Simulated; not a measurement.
# Cu: one atom moved over a plane, part 2 of 2

The task, for Cu: map the energy of atom 1 (Cu) over a plane.

DFT PBEsol, scalar-relativistic, plane waves, PAW. Earlier steps stand in the parts before.

**8. Point p = 0.000, q = 0.450**

File input.yaml:

```yaml
crystal:
  lattice:
    - [2.5340966698, 0.0, 0.0]
    - [-1.2670483349, 2.1945920917, 0.0]
    - [0.0, 0.0, 4.112571]
  atoms:
    - { symbol: Cu, position: [0.4358580808, 0.8717161616, 0.25] }
    - { symbol: Cu, position: [0.6666666667, 0.3333333333, 0.75] }
basis:
  ecutwfc: 420
kpoints:
  mp_grid: { grid: [24, 24, 12] }
hamiltonian:
  xc: pbesol
scf:
  occupations: { method: gaussian, width: 0.15 }
output:
  forces: true
  stress: true
  eigenvalues: true
```

The run is started by

```
$ dft run input.yaml --threads 1 --pin off --max-ram 2560MiB --backend cpu --events-out ev --progress --plain --runs-dir out
```

The log of the run, cut to the lines that bear on the results:

```text
[...]
SCF converged after 6 iterations
Free energy (F): -13177.324426 eV
[...]
E sigma→0 (E₀):  -13177.321163 eV
Entropy (-TS):   -0.006525 eV (-3.263 meV/atom)
Fermi energy:    17.273268 eV
[...]
--- Forces (eV/Å), atoms counted from 1 ---
  atom   1  Cu     0.00000000    -0.99722697     0.00000000
  atom   2  Cu     0.00000000     0.99722697     0.00000000
[...]
--- Stress (GPa, compression-positive) ---
       -7.258061       0.000000       0.000000
        0.000000       1.637611       0.000000
        0.000000       0.000000      12.606305
  P = ⅓ Tr σ = 2.3286 GPa (23.286 kbar)
--- Band table (eV; the first three rows and the last of 1099) ---
  k-point 0: bands = ["-95.0616", "-95.0362", "-52.6902", "-52.5496", "-52.5191", "-52.5058", "-52.4946", "-52.4875", "7.6023", "12.1005", "13.7600", "14.2548", "14.3224", "14.3647", "14.5098", "14.6309", "15.0388", "15.2871", "15.6558", "16.1928", "21.3340", "38.1819", "39.5532"]
[...]
```

Wall time 52 s (1 thread of Intel Xeon at 2.50GHz (Skylake/Cascade Lake), shared host); peak memory 0.72 GiB.

**9. Point p = -0.450, q = -0.225**

Edit input.yaml of step 8 so:

```diff
@@ -6,3 +6,3 @@
   atoms:
-    - { symbol: Cu, position: [0.4358580808, 0.8717161616, 0.25] }
+    - { symbol: Cu, position: [0.1044928879, 0.5641419192, 0.25] }
     - { symbol: Cu, position: [0.6666666667, 0.3333333333, 0.75] }
```

The run is started by

```
$ dft run input.yaml --threads 1 --pin off --max-ram 2560MiB --backend cpu --events-out ev --progress --plain --runs-dir out
```

The log of the run, cut to the lines that bear on the results:

```text
Warning: RAYON_NUM_THREADS=1 ignored (pool sized by the plan → 1); use --threads N
[...]
[... 3 set-up lines as earlier in the session ...]
[...]
Crystal: 2 atoms, lattice volume = 22.871 Å³
Basis set: ecut = 420 eV, 451 PW (Γ), exchange–correlation on 36×36×60 points (8 copies of the dense FFT grid, shifted against one another)
Bands: 23, of which v1, the nominal top of the filled ones, is band 19 counted from 1 (18 counted from 0)
[... 2 set-up lines as earlier in the session ...]
k-points: 2030 of 6912
[...]
SCF iter   1: F=—  HF=-13177.281630 eV  |F-HF|=—  |Δ(HF+E_count)|=         —  Δρ=2.13e-2  dr2=5.32e-2  ethr=1.77e-3  ⟨swp⟩=4.9  Hψ=170528  notcnv=0
[...]
SCF iter   6: F=-13177.269381 eV  HF=-13177.269381 eV  |F-HF|=2.73e-11  |Δ(HF+E_count)|=   2.82e-9  Δρ=5.02e-7  dr2=4.34e-11  ethr=1.11e-11  ⟨swp⟩=2.5  Hψ=169848  notcnv=0
[...]
SCF converged after 6 iterations
Free energy (F): -13177.269381 eV
[...]
E sigma→0 (E₀):  -13177.266126 eV
Entropy (-TS):   -0.006510 eV (-3.255 meV/atom)
Fermi energy:    17.273282 eV
[...]
--- Forces (eV/Å), atoms counted from 1 ---
  atom   1  Cu     0.95959523     0.58339362     0.00000000
  atom   2  Cu    -0.95959523    -0.58339362     0.00000000
[...]
--- Stress (GPa, compression-positive) ---
       -1.087004       4.310218       0.000000
        4.310218      -4.898517       0.000000
        0.000000       0.000000      16.064865
  P = ⅓ Tr σ = 3.3598 GPa (33.598 kbar)
--- Band table (eV; the first three rows and the last of 2030) ---
  k-point 0: bands = ["-95.0659", "-95.0381", "-52.7075", "-52.5509", "-52.5217", "-52.5071", "-52.4962", "-52.4858", "7.6053", "12.1328", "13.6758", "14.2684", "14.3083", "14.3824", "14.5299", "14.6152", "14.9684", "15.3472", "15.6078", "16.1991", "21.3507", "38.2554", "39.3545"]
[...]
```

Run time: 1.8 min. Hardware: 1 thread of Intel Xeon at 2.50GHz (Skylake/Cascade Lake), shared host; peak memory 1.1 GiB.

**10. Point p = -0.450, q = 0.225**

Edit input.yaml of step 9 so:

```diff
@@ -6,3 +6,3 @@
   atoms:
-    - { symbol: Cu, position: [0.1044928879, 0.5641419192, 0.25] }
+    - { symbol: Cu, position: [0.2070176354, 0.7691914141, 0.25] }
     - { symbol: Cu, position: [0.6666666667, 0.3333333333, 0.75] }
@@ -20 +20,5 @@
   eigenvalues: true
+  write_density: true
+  write_potential: true
+  elf: true
+  volumetric_format: npy
```

The run is started by

```
$ dft run input.yaml --threads 1 --pin off --max-ram 2560MiB --backend cpu --events-out ev --progress --plain --runs-dir out
```

The log of the run, cut to the lines that bear on the results:

```text
[...]
SCF converged after 6 iterations
Free energy (F): -13177.433636 eV
[...]
E sigma→0 (E₀):  -13177.430144 eV
Entropy (-TS):   -0.006984 eV (-3.492 meV/atom)
Fermi energy:    17.281626 eV
[...]
--- Forces (eV/Å), atoms counted from 1 ---
  atom   1  Cu     0.22016582    -0.01289290     0.00000000
  atom   2  Cu    -0.22016582     0.01289290     0.00000000
[...]
--- Stress (GPa, compression-positive) ---
       -5.372106       5.517571       0.000000
        5.517571       0.634473       0.000000
        0.000000       0.000000       5.695347
  P = ⅓ Tr σ = 0.3192 GPa (3.192 kbar)
--- Band table (eV; the first three rows and the last of 2030) ---
  k-point 0: bands = ["-95.0561", "-95.0356", "-52.6615", "-52.5585", "-52.5175", "-52.5097", "-52.4907", "-52.4829", "7.5953", "12.0032", "13.7308", "14.1322", "14.2878", "14.4629", "14.6051", "14.6254", "15.0247", "15.3635", "15.9203", "16.1713", "21.3069", "38.1165", "38.4301"]
[...]
```

Wall time 2.3 min (1 thread of Intel Xeon at 2.50GHz (Skylake/Cascade Lake), shared host); peak memory 1 GiB.

Density in a lattice plane of the grid's cell (edges 2.53 and 4.11 Å, at 0.333 of the third edge), which holds Cu.

Ten even steps from '0' (0.19 e/Å³) to '9' (53.99 e/Å³):
```
00000000000000
00000000000000
00000000122100
00000002466310
00000002699510
00000002476310
00000000122100
00000000000000
00000000000000
00000000000000
00000000000000
00000000000000
00000000000000
00000000000000
00000000000000
00000000000000
00000000000000
00000000000000
00000000000000
00000000000000
```
Columns run along the first of these edges and rows up along the second, over one cell in 14 and 20 even steps from the bottom left corner. Atoms in the plane (fractional): Cu at (0.67, 0.75).

ELF in the same plane.

Ten even steps from '0' (0.17) to '9' (0.88):
```
00110000000000
00100000011000
00000001343210
00000013688520
00000014799620
00000013688520
00000001344210
00100000011000
00110000000000
01111000000000
00001111111110
00001111111100
00000111111000
00000011110000
00000001110000
00000011110000
00000111111000
00001111111100
00001111111111
11111000000000
```
Columns run along the first of these edges and rows up along the second, over one cell in 14 and 20 even steps from the bottom left corner. Atoms in the plane (fractional): Cu at (0.67, 0.75).

Both are smooth fields of the valence electrons: close to the nuclei they are not physical.

**11. At p = -0.225, q = -0.450**

Edit input.yaml of step 10 so:

```diff
@@ -6,3 +6,3 @@
   atoms:
-    - { symbol: Cu, position: [0.2070176354, 0.7691914141, 0.25] }
+    - { symbol: Cu, position: [0.14201955, 0.4616171717, 0.25] }
     - { symbol: Cu, position: [0.6666666667, 0.3333333333, 0.75] }
@@ -20,5 +20 @@
   eigenvalues: true
-  write_density: true
-  write_potential: true
-  elf: true
-  volumetric_format: npy
```

The run is started by

```
$ dft run input.yaml --threads 1 --pin off --max-ram 2560MiB --backend cpu --events-out ev --progress --plain --runs-dir out
```

The log of the run, cut to the lines that bear on the results:

```text
[...]
SCF converged after 6 iterations
Free energy (F): -13177.367507 eV
[...]
E sigma→0 (E₀):  -13177.364119 eV
Entropy (-TS):   -0.006777 eV (-3.389 meV/atom)
Fermi energy:    17.277333 eV
[...]
--- Forces (eV/Å), atoms counted from 1 ---
  atom   1  Cu     0.68660902     0.28813719     0.00000000
  atom   2  Cu    -0.68660902    -0.28813719     0.00000000
[...]
--- Stress (GPa, compression-positive) ---
        2.992538       1.442126       0.000000
        1.442126      -8.129275       0.000000
        0.000000       0.000000       9.780650
  P = ⅓ Tr σ = 1.5480 GPa (15.480 kbar)
--- Band table (eV; the first three rows and the last of 2030) ---
  k-point 0: bands = ["-95.0601", "-95.0368", "-52.6803", "-52.5558", "-52.5192", "-52.5090", "-52.4929", "-52.4839", "7.5994", "12.0544", "13.7097", "14.1747", "14.3779", "14.4430", "14.4688", "14.6365", "14.9971", "15.3625", "15.7989", "16.1826", "21.3242", "38.1428", "38.6504"]
[...]
```

It took 1.8 min on 1 thread of Intel Xeon at 2.50GHz (Skylake/Cascade Lake), shared host; peak memory 1.1 GiB.

**12. At p = -0.225, q = 0.000**

Edit input.yaml of step 11 so:

```diff
@@ -6,3 +6,3 @@
   atoms:
-    - { symbol: Cu, position: [0.14201955, 0.4616171717, 0.25] }
+    - { symbol: Cu, position: [0.2445442975, 0.6666666667, 0.25] }
     - { symbol: Cu, position: [0.6666666667, 0.3333333333, 0.75] }
```

The run is started by

```
$ dft run input.yaml --threads 1 --pin off --max-ram 2560MiB --backend cpu --events-out ev --progress --plain --runs-dir out
```

The log of the run, cut to the lines that bear on the results:

```text
Warning: RAYON_NUM_THREADS=1 ignored (pool sized by the plan → 1); use --threads N
[...]
[... 3 set-up lines as earlier in the session ...]
[...]
Crystal: 2 atoms, lattice volume = 22.871 Å³
Basis set: ecut = 420 eV, 451 PW (Γ), exchange–correlation on 36×36×60 points (8 copies of the dense FFT grid, shifted against one another)
Bands: 23, of which v1, the nominal top of the filled ones, is band 19 counted from 1 (18 counted from 0)
[... 2 set-up lines as earlier in the session ...]
k-points: 2030 of 6912
[...]
SCF iter   1: F=—  HF=-13177.505554 eV  |F-HF|=—  |Δ(HF+E_count)|=         —  Δρ=2.18e-2  dr2=5.65e-2  ethr=1.77e-3  ⟨swp⟩=4.8  Hψ=170378  notcnv=0
[...]
SCF iter   6: F=-13177.492755 eV  HF=-13177.492755 eV  |F-HF|=1.82e-11  |Δ(HF+E_count)|=   8.95e-9  Δρ=4.18e-7  dr2=2.03e-11  ethr=9.86e-12  ⟨swp⟩=2.5  Hψ=159072  notcnv=0
[...]
SCF converged after 6 iterations
Free energy (F): -13177.492755 eV
[...]
E sigma→0 (E₀):  -13177.489457 eV
Entropy (-TS):   -0.006596 eV (-3.298 meV/atom)
Fermi energy:    17.269262 eV
[...]
--- Forces (eV/Å), atoms counted from 1 ---
  atom   1  Cu     0.33104679     0.10293301     0.00000000
  atom   2  Cu    -0.33104679    -0.10293301     0.00000000
[...]
--- Stress (GPa, compression-positive) ---
       -2.567560       2.911303       0.000000
        2.911303      -2.085956       0.000000
        0.000000       0.000000       2.059420
  P = ⅓ Tr σ = -0.8647 GPa (-8.647 kbar)
--- Band table (eV; the first three rows and the last of 2030) ---
  k-point 0: bands = ["-95.0464", "-95.0282", "-52.6350", "-52.5365", "-52.5066", "-52.4988", "-52.4980", "-52.4918", "7.5927", "12.0137", "14.0368", "14.1999", "14.3182", "14.4439", "14.5264", "14.5856", "15.0345", "15.3164", "15.7427", "16.1705", "21.2849", "38.3270", "39.1063"]
[...]
```

Wall time 1.7 min (1 thread of Intel Xeon at 2.50GHz (Skylake/Cascade Lake), shared host); peak memory 1.1 GiB.

**13. Results of the scan**

Energy above the undisturbed cell in eV/cell; points alike by symmetry are filled in, and a dash was not computed:

```csv
p \ q,-0.450,-0.225,0.000,0.225,0.450
-0.450,0.383,0.261,0.144,0.097,0.159
-0.225,0.163,–,0.037,–,–
0.000,0.084,–,0.000,–,0.206
0.225,0.163,–,0.037,–,–
0.450,0.383,0.261,0.144,0.097,0.159
```

Pressure in GPa:

```csv
p \ q,-0.450,-0.225,0.000,0.225,0.450
-0.450,5.6,3.4,1.2,0.3,1.5
-0.225,1.5,–,-0.9,–,–
0.000,0.1,–,-1.6,–,2.3
0.225,1.5,–,-0.9,–,–
0.450,5.6,3.4,1.2,0.3,1.5
```

**14. Outcome**

The summary covers parts 1 to 2.

| quantity | value |
| --- | --- |
| highest point | 0.383 eV/cell at (p, q) = (-0.450, -0.450) |
| lowest point away from the origin | 0.037 eV/cell at (-0.225, 0.000) |

What this shows: No computed point lies below the origin.
